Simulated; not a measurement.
# C9H21ClSi: one molecule under many settings, part 2 of 2

Gaussian basis; the settings change from run to run.

## Step 8: r2SCANh/aug-pcseg-2

Set apart from the defaults: atoms shaken by 0.03 Å, D4 dispersion.

File in.yaml:

```yaml
crystal:
  periodic: [false, false, false]
  atoms:
    - {symbol: C, position_ang: [-2.028344, 1.561120, -1.449909]}
    - {symbol: C, position_ang: [-0.749525, 0.693261, -1.465932]}
    - {symbol: C, position_ang: [-0.961325, -0.680665, -2.059169]}
    - {symbol: Si, position_ang: [0.086765, 0.483457, 0.278939]}
    - {symbol: Cl, position_ang: [-0.166501, 2.290703, 1.367567]}
    - {symbol: C, position_ang: [-0.675868, -0.921012, 1.329287]}
    - {symbol: C, position_ang: [-2.252735, -0.682963, 1.560485]}
    - {symbol: C, position_ang: [0.028253, -1.047663, 2.598191]}
    - {symbol: C, position_ang: [1.912454, 0.309952, 0.106875]}
    - {symbol: C, position_ang: [2.395635, -1.036473, -0.484609]}
    - {symbol: C, position_ang: [2.572081, 1.429652, -0.557822]}
    - {symbol: H, position_ang: [-1.826102, 2.556688, -1.066524]}
    - {symbol: H, position_ang: [-2.472254, 1.671558, -2.447012]}
    - {symbol: H, position_ang: [-2.810535, 1.129660, -0.803075]}
    - {symbol: H, position_ang: [0.053683, 1.262231, -2.047005]}
    - {symbol: H, position_ang: [-1.818281, -1.216227, -1.460562]}
    - {symbol: H, position_ang: [-1.414596, -0.475315, -3.078743]}
    - {symbol: H, position_ang: [-0.108492, -1.293186, -2.069159]}
    - {symbol: H, position_ang: [-0.624004, -1.850273, 0.691900]}
    - {symbol: H, position_ang: [-2.770331, -0.624590, 0.696221]}
    - {symbol: H, position_ang: [-2.365375, 0.178300, 2.161166]}
    - {symbol: H, position_ang: [-2.573789, -1.515345, 2.175109]}
    - {symbol: H, position_ang: [-0.030326, -0.192473, 3.268304]}
    - {symbol: H, position_ang: [1.133647, -1.296097, 2.478678]}
    - {symbol: H, position_ang: [-0.404163, -1.946045, 3.179827]}
    - {symbol: H, position_ang: [2.261970, 0.282047, 1.230063]}
    - {symbol: H, position_ang: [1.847084, -1.903769, 0.115108]}
    - {symbol: H, position_ang: [3.455978, -1.155052, -0.382374]}
    - {symbol: H, position_ang: [2.072527, -1.138655, -1.530867]}
    - {symbol: H, position_ang: [3.707655, 1.379834, -0.585240]}
    - {symbol: H, position_ang: [2.333665, 2.357868, -0.174886]}
    - {symbol: H, position_ang: [2.247345, 1.495230, -1.639053]}
basis:
  gaussian: {orbitals: aug-pcseg-2}
hamiltonian: {xc: {name: r2SCANh}, dispersion: d4}
output: {forces: true}
```

On the command line:

```sh
$ dft run in.yaml --threads 11 --pin off --events-out ev --progress --plain --max-ram 174080MiB --backend cuda --devices 0, --max-vram 75GiB
```

The program printed:

```text
Functional definition: r2SCANh
  name "r2SCANh"
  cite "Bursch, Neugebauer, Ehlert & Grimme, J. Chem. Phys. 156, 134105 (2022) doi:10.1063/5.0086040"
  cite "Furness, Kaplan, Ning, Perdew & Sun, J. Phys. Chem. Lett. 11, 8208 (2020) doi:10.1021/acs.jpclett.0c02405"
  cite "Furness, Kaplan, Ning, Perdew & Sun, J. Phys. Chem. Lett. 11, 9248 (2020) doi:10.1021/acs.jpclett.0c03077"
  parent r2scan
  parameter a = 0.1
  parameter k0 = 0.174
  parameter k1 = 0.065
  parameter a1 = 4.9479
  exchange = (1 - a)*r2scan_x(k0 = k0, k1 = k1, a1 = a1) + a*exact_x
  correlation = r2scan_c
3774 factors; their error is unknown
mean field evaluation 1: about -30038.0322 eV, gradient 1.2e2 eV
mean field evaluation 2: about -29999.1934 eV, gradient 1.7e2 eV
mean field evaluation 4: about -30073.9562 eV, gradient 1.2e1 eV
mean field evaluation 8: about -30074.3181 eV, gradient 1.7e0 eV
mean field evaluation 16: about -30074.2515 eV, gradient 1.3e-2 eV
mean field -30074.25145100 eV, -1105.2083557644 hartree, gradient 2.9e-5 eV, S^2 0.000000; 0 other end points of the search recorded, 4 dependent functions left out
the calculation of the forces begins
reference -30074.25148656 eV, -1105.2083570713 hartree; 53, 53 occupied and 940, 940 virtual orbitals, 3774 factors
Total energy: -30074.56626226 eV, -1105.2199248648 hartree
Atom 0 at    -2.028344     1.561120    -1.449909 Å, force    -0.015992    -0.453921     0.127257 eV/Å
Atom 1 at    -0.749525     0.693261    -1.465932 Å, force     1.173231     1.242509     0.943730 eV/Å
Atom 2 at    -0.961325    -0.680665    -2.059169 Å, force    -3.905454     0.649143    -0.159818 eV/Å
Atom 3 at     0.086765     0.483457     0.278939 Å, force    -1.330866     0.350851    -0.393835 eV/Å
Atom 4 at    -0.166501     2.290703     1.367567 Å, force    -0.002478    -0.470226    -0.231382 eV/Å
Atom 5 at    -0.675868    -0.921012     1.329287 Å, force    -2.093790     0.654460    -2.455611 eV/Å
Atom 6 at    -2.252735    -0.682963     1.560485 Å, force     3.705316    -1.243838     2.394208 eV/Å
Atom 7 at     0.028253    -1.047663     2.598191 Å, force     1.538865    -2.631888     2.268935 eV/Å
Atom 8 at     1.912454     0.309952     0.106875 Å, force     1.285873    -1.810312     2.587155 eV/Å
Atom 9 at     2.395635    -1.036473    -0.484609 Å, force    -2.729579    -1.396509     1.282489 eV/Å
Atom 10 at     2.572081     1.429652    -0.557822 Å, force     1.962058    -0.021565    -3.010254 eV/Å
Atom 11 at    -1.826102     2.556688    -1.066524 Å, force     0.070409     0.042598     0.005644 eV/Å
Atom 12 at    -2.472254     1.671558    -2.447012 Å, force     0.189665    -0.113623     0.058078 eV/Å
Atom 13 at    -2.810535     1.129660    -0.803075 Å, force     0.318433     0.065633    -0.230977 eV/Å
Atom 14 at     0.053683     1.262231    -2.047005 Å, force    -1.003233    -0.731050     0.474121 eV/Å
Atom 15 at    -1.818281    -1.216227    -1.460562 Å, force     1.649047     0.783325    -1.086095 eV/Å
Atom 16 at    -1.414596    -0.475315    -3.078743 Å, force     0.768275    -0.862022     0.827941 eV/Å
Atom 17 at    -0.108492    -1.293186    -2.069159 Å, force     1.006912    -0.809110    -0.293685 eV/Å
Atom 18 at    -0.624004    -1.850273     0.691900 Å, force     0.254277     0.730363     0.700877 eV/Å
Atom 19 at    -2.770331    -0.624590     0.696221 Å, force    -1.697219     0.175268    -2.699005 eV/Å
Atom 20 at    -2.365375     0.178300     2.161166 Å, force    -0.282241     1.141080     0.445966 eV/Å
Atom 21 at    -2.573789    -1.515345     2.175109 Å, force    -0.348712    -0.267933    -0.066128 eV/Å
Atom 22 at    -0.030326    -0.192473     3.268304 Å, force    -0.141049     0.177001    -0.194108 eV/Å
Atom 23 at     1.133647    -1.296097     2.478678 Å, force    -1.304203     0.345586     0.102705 eV/Å
Atom 24 at    -0.404163    -1.946045     3.179827 Å, force     0.636299     1.270191    -0.592566 eV/Å
Atom 25 at     2.261970     0.282047     1.230063 Å, force    -0.559528     0.161542    -1.775575 eV/Å
Atom 26 at     1.847084    -1.903769     0.115108 Å, force     1.336901     1.515770    -1.308250 eV/Å
Atom 27 at     3.455978    -1.155052    -0.382374 Å, force     0.515468    -0.081638    -0.061298 eV/Å
Atom 28 at     2.072527    -1.138655    -1.530867 Å, force     0.369022     0.014788     0.248755 eV/Å
Atom 29 at     3.707655     1.379834    -0.585240 Å, force    -1.269292    -0.204095     0.118075 eV/Å
Atom 30 at     2.333665     2.357868    -0.174886 Å, force    -0.537304     1.969990     1.073666 eV/Å
Atom 31 at     2.247345     1.495230    -1.639053 Å, force     0.440889    -0.192368     0.898985 eV/Å
Dipole moment:     0.074736    -0.366826    -0.204417 e Å
```

Wall time 19 s (1 × H100 with 11 threads of AMD EPYC 7R13, shared host); peak host memory 1.9 GiB.

Largest force 4.584 eV/Å, dipole 2.05 D.

## Step 9: B97M-V/def2-SVP

File in.yaml:

```yaml
crystal:
  periodic: [false, false, false]
  atoms:
    - {symbol: C, position_ang: [-2.025522, 1.560863, -1.409297]}
    - {symbol: C, position_ang: [-0.765203, 0.700897, -1.405149]}
    - {symbol: C, position_ang: [-1.033495, -0.660007, -2.050999]}
    - {symbol: Si, position_ang: [0.053963, 0.495597, 0.286869]}
    - {symbol: Cl, position_ang: [-0.230640, 2.258151, 1.368643]}
    - {symbol: C, position_ang: [-0.698986, -0.896568, 1.311162]}
    - {symbol: C, position_ang: [-2.192133, -0.703749, 1.562351]}
    - {symbol: C, position_ang: [0.049582, -1.097285, 2.626571]}
    - {symbol: C, position_ang: [1.925065, 0.292846, 0.148469]}
    - {symbol: C, position_ang: [2.332777, -1.055274, -0.443235]}
    - {symbol: C, position_ang: [2.587862, 1.443882, -0.601809]}
    - {symbol: H, position_ang: [-1.839415, 2.557796, -1.007760]}
    - {symbol: H, position_ang: [-2.406042, 1.671424, -2.430086]}
    - {symbol: H, position_ang: [-2.823205, 1.111928, -0.812000]}
    - {symbol: H, position_ang: [-0.011395, 1.218498, -2.013575]}
    - {symbol: H, position_ang: [-1.803042, -1.212831, -1.505078]}
    - {symbol: H, position_ang: [-1.393798, -0.533007, -3.076796]}
    - {symbol: H, position_ang: [-0.143769, -1.292711, -2.092769]}
    - {symbol: H, position_ang: [-0.569158, -1.801728, 0.700865]}
    - {symbol: H, position_ang: [-2.767109, -0.656938, 0.635105]}
    - {symbol: H, position_ang: [-2.380865, 0.219969, 2.115860]}
    - {symbol: H, position_ang: [-2.592270, -1.531882, 2.156305]}
    - {symbol: H, position_ang: [-0.005994, -0.200421, 3.249862]}
    - {symbol: H, position_ang: [1.106043, -1.329706, 2.473270]}
    - {symbol: H, position_ang: [-0.389940, -1.921682, 3.197307]}
    - {symbol: H, position_ang: [2.273610, 0.327464, 1.189196]}
    - {symbol: H, position_ang: [1.877564, -1.899433, 0.081315]}
    - {symbol: H, position_ang: [3.418684, -1.185054, -0.393963]}
    - {symbol: H, position_ang: [2.051638, -1.128523, -1.497638]}
    - {symbol: H, position_ang: [3.678032, 1.348084, -0.571768]}
    - {symbol: H, position_ang: [2.325825, 2.413891, -0.174018]}
    - {symbol: H, position_ang: [2.295434, 1.453307, -1.656112]}
basis:
  gaussian: {orbitals: def2-SVP}
hamiltonian: {xc: {name: B97M-V}}
output: {forces: true}
```

On the command line:

```sh
$ dft run in.yaml --threads 11 --pin off --events-out ev --progress --plain --max-ram 174080MiB --backend cpu
```

The program printed (excerpt; [...] marks lines left out):

```text
Functional definition: B97M-V
  name "B97M-V"
  cite "Mardirossian & Head-Gordon, J. Chem. Phys. 142, 074111 (2015) doi:10.1063/1.4907719"
  cite "Becke, J. Chem. Phys. 107, 8554 (1997) doi:10.1063/1.475007"
  cite "Vydrov & Van Voorhis, J. Chem. Phys. 133, 244103 (2010) doi:10.1063/1.3521275"
  # Of w^i u^j: cxij and so on, Table III.
[...]
  gx(w, u) = cx00 + cx01*u + cx02*u^2 + (cx10 + cx11*u)*w
  gss(w, u) = css00 + css02*u^2 + css10*w + (css32*w^3 + css42*w^4)*u^2
  gos(w, u) = cos00 + cos01*u + cos03*u^3 + cos10*w + cos32*w^3*u^2
[...]
      + integral(e_c_pw_mod_opposite_spin*gos(b97_w_opposite, b97_u_opposite)) + vv10(b, c)
3031 factors; their error is unknown
[...]
mean field -30060.45671525 eV, -1104.7014085759 hartree, gradient 6.9e-5 eV, S^2 0.000000; 0 other end points of the search recorded, 0 dependent functions left out
[...]
Atom 22 at    -0.005994    -0.200421     3.249862 Å, force     0.001063     0.128693     0.085931 eV/Å
Atom 23 at     1.106043    -1.329706     2.473270 Å, force     0.151171    -0.034760    -0.001346 eV/Å
Atom 24 at    -0.389940    -1.921682     3.197307 Å, force    -0.034343    -0.100127     0.099266 eV/Å
Atom 25 at     2.273610     0.327464     1.189196 Å, force     0.037519     0.008050     0.160201 eV/Å
Atom 26 at     1.877564    -1.899433     0.081315 Å, force    -0.054720    -0.134801     0.062790 eV/Å
Atom 27 at     3.418684    -1.185054    -0.393963 Å, force     0.140048    -0.049693    -0.014719 eV/Å
Atom 28 at     2.051638    -1.128523    -1.497638 Å, force    -0.037613    -0.028508    -0.154103 eV/Å
Atom 29 at     3.678032     1.348084    -0.571768 Å, force     0.140842     0.014450    -0.018173 eV/Å
Atom 30 at     2.325825     2.413891    -0.174018 Å, force    -0.032709     0.130390     0.045040 eV/Å
Atom 31 at     2.295434     1.453307    -1.656112 Å, force    -0.033315     0.012874    -0.156032 eV/Å
Dipole moment:     0.080064    -0.356403    -0.217841 e Å
```

Run time: 11 s. Hardware: 11 threads of AMD EPYC 7R13, shared host; peak memory 0.83 GiB.

Largest force 0.262 eV/Å, dipole 2.04 D.

## Step 10: B2GP-PLYP/cc-pVTZ

Set apart from the defaults: charge +1, multiplicity 2, atoms shaken by 0.03 Å, a grid of angular degree 23.

File in.yaml:

```yaml
crystal:
  periodic: [false, false, false]
  atoms:
    - {symbol: C, position_ang: [-2.032656, 1.524245, -1.401294]}
    - {symbol: C, position_ang: [-0.808012, 0.672312, -1.408852]}
    - {symbol: C, position_ang: [-1.041170, -0.690477, -2.065278]}
    - {symbol: Si, position_ang: [0.037690, 0.479342, 0.261022]}
    - {symbol: Cl, position_ang: [-0.260333, 2.238876, 1.356873]}
    - {symbol: C, position_ang: [-0.682308, -0.934455, 1.315270]}
    - {symbol: C, position_ang: [-2.199175, -0.671460, 1.571914]}
    - {symbol: C, position_ang: [-0.013099, -1.047916, 2.634301]}
    - {symbol: C, position_ang: [1.942252, 0.256168, 0.159119]}
    - {symbol: C, position_ang: [2.309741, -1.065854, -0.462300]}
    - {symbol: C, position_ang: [2.597459, 1.450403, -0.577010]}
    - {symbol: H, position_ang: [-1.847051, 2.622890, -0.989223]}
    - {symbol: H, position_ang: [-2.401171, 1.659300, -2.452156]}
    - {symbol: H, position_ang: [-2.814503, 1.052424, -0.811174]}
    - {symbol: H, position_ang: [-0.012905, 1.201817, -1.984308]}
    - {symbol: H, position_ang: [-1.807634, -1.198172, -1.498830]}
    - {symbol: H, position_ang: [-1.421039, -0.556081, -3.073883]}
    - {symbol: H, position_ang: [-0.169983, -1.276294, -2.058073]}
    - {symbol: H, position_ang: [-0.565385, -1.811906, 0.669389]}
    - {symbol: H, position_ang: [-2.817205, -0.663120, 0.637277]}
    - {symbol: H, position_ang: [-2.405108, 0.250987, 2.155660]}
    - {symbol: H, position_ang: [-2.592005, -1.537704, 2.156187]}
    - {symbol: H, position_ang: [0.010339, -0.282234, 3.251131]}
    - {symbol: H, position_ang: [1.040769, -1.280573, 2.496586]}
    - {symbol: H, position_ang: [-0.400073, -1.897813, 3.171916]}
    - {symbol: H, position_ang: [2.287111, 0.295566, 1.208307]}
    - {symbol: H, position_ang: [1.879264, -1.920260, 0.039000]}
    - {symbol: H, position_ang: [3.394895, -1.235855, -0.357619]}
    - {symbol: H, position_ang: [2.060424, -1.102731, -1.501701]}
    - {symbol: H, position_ang: [3.687131, 1.341217, -0.597308]}
    - {symbol: H, position_ang: [2.352056, 2.447235, -0.169807]}
    - {symbol: H, position_ang: [2.339188, 1.505303, -1.619178]}
basis:
  gaussian: {orbitals: cc-pVTZ, final_grid: {core_spheres: 8, valence_spheres: 7, degree: 23}}
total_charge: 1
magnetization: {spin_polarized: true, initial_magnetization: 1}
hamiltonian: {xc: {name: B2GP-PLYP}}
output: {forces: true}
```

On the command line:

```sh
$ dft run in.yaml --threads 11 --pin off --events-out ev --progress --plain --max-ram 174080MiB --backend cuda --devices 0, --max-vram 75GiB
```

The program printed (excerpt; [...] marks lines left out):

```text
Functional definition: B2GP-PLYP
  name "B2GP-PLYP"
  cite "Karton, Tarnopolsky, Lamère, Schatz & Martin, J. Phys. Chem. A 112, 12868 (2008) doi:10.1021/jp801805p"
  cite "Becke, Phys. Rev. A 38, 3098 (1988) doi:10.1103/PhysRevA.38.3098"
  cite "Lee, Yang & Parr, Phys. Rev. B 37, 785 (1988) doi:10.1103/PhysRevB.37.785"
[...]
3529 factors; integrals over basis functions are off by at most 1.4e-3 eV
[...]
mean field -30031.45188816 eV, -1103.6355008406 hartree, gradient 3.0e-6 eV, S^2 0.765866; 2 other end points of the search recorded, 0 dependent functions left out
19 core orbitals not correlated: weight in the atoms' cores, before any rotation towards them, 1.000 or more for the frozen orbitals, at most 0.000 for the correlated occupied ones
reference -30031.45209621 eV, -1103.6355084863 hartree; 34, 33 occupied and 579, 580 virtual orbitals, 3529 factors
[...]
Atom 22 at     0.010339    -0.282234     3.251131 Å, force    -0.682202     4.025508     2.577392 eV/Å
Atom 23 at     1.040769    -1.280573     2.496586 Å, force     0.189832    -0.286199    -0.013700 eV/Å
Atom 24 at    -0.400073    -1.897813     3.171916 Å, force    -0.371249    -0.421989     0.167438 eV/Å
Atom 25 at     2.287111     0.295566     1.208307 Å, force    -0.476123    -0.108127    -0.287965 eV/Å
Atom 26 at     1.879264    -1.920260     0.039000 Å, force    -0.308887    -0.188747     0.126778 eV/Å
Atom 27 at     3.394895    -1.235855    -0.357619 Å, force    -0.262817     0.316403    -0.142181 eV/Å
Atom 28 at     2.060424    -1.102731    -1.501701 Å, force    -0.048275    -0.063083    -0.593138 eV/Å
Atom 29 at     3.687131     1.341217    -0.597308 Å, force    -0.119083    -0.287891     0.495458 eV/Å
Atom 30 at     2.352056     2.447235    -0.169807 Å, force     0.164882    -0.697953     0.116810 eV/Å
Atom 31 at     2.339188     1.505303    -1.619178 Å, force    -0.333350    -0.221118    -0.469943 eV/Å
Dipole moment:     0.325120    -0.658632     0.038050 e Å
```

Wall time 30 s (1 × H100 with 11 threads of AMD EPYC 7R13, shared host); peak host memory 7.1 GiB.

Largest force 5.133 eV/Å, ⟨S²⟩ 0.766.

## Step 11: All runs side by side

| level | charge | multiplicity | geometry | functions | energy (eV) | time |
| --- | --- | --- | --- | --- | --- | --- |
| rPW86-PBE/def2-TZVP | 0 | 1 | relaxed | 479 | -30124.044 | 4.8 s |
| r2SCAN/def2-SVP | 0 | 1 | relaxed | 267 | -30058.124 | 3.6 s |
| B97/aug-cc-pVDZ | 0 | 1 | relaxed | 450 | -30073.904 | 6 s |
| PBE0-DH/pcseg-2 | 1 | 2 | relaxed | 632 | -30054.079 | 25 s |
| B97M-V/6-31++G** | -1 | 2 | shaken, point charge | 343 | -30064.728 | 29 s |
| B2GP-PLYP/6-31G* | 0 | 1 | shaken | 215 | -30044.180 | 22 s |
| r2SCANh/aug-pcseg-2 | 0 | 1 | shaken | 997 | -30074.566 | 19 s |
| B97M-V/def2-SVP | 0 | 1 | relaxed | 267 | -30060.457 | 11 s |
| B2GP-PLYP/cc-pVTZ | 1 | 2 | shaken | 632 | -30052.875 | 30 s |

## Step 12: What came out

What follows sums up all 2 parts.

| quantity | value |
| --- | --- |
| runs | 9 |
| quickest | r2SCAN/def2-SVP, 3.6 s |
| slowest | B2GP-PLYP/cc-pVTZ, 30 s |
| spread of total energies, same state and geometry | 65.9 eV |
| dipole, same state and geometry | 2.04 to 2.07 D |

What this shows: B2GP-PLYP/cc-pVTZ took 8 times as long as r2SCAN/def2-SVP. The jobs differ in tasks and options as well as level. Total energies at one charge and spin differ by 66 eV between levels, so only differences within one level mean anything. At the PBE0-D4/def2-TZVP geometry and in the same state, runs without warnings or point charges leave forces up to 0.39 eV/Å (r2SCAN/def2-SVP), against 20.0 eV/Å where the atoms were moved.
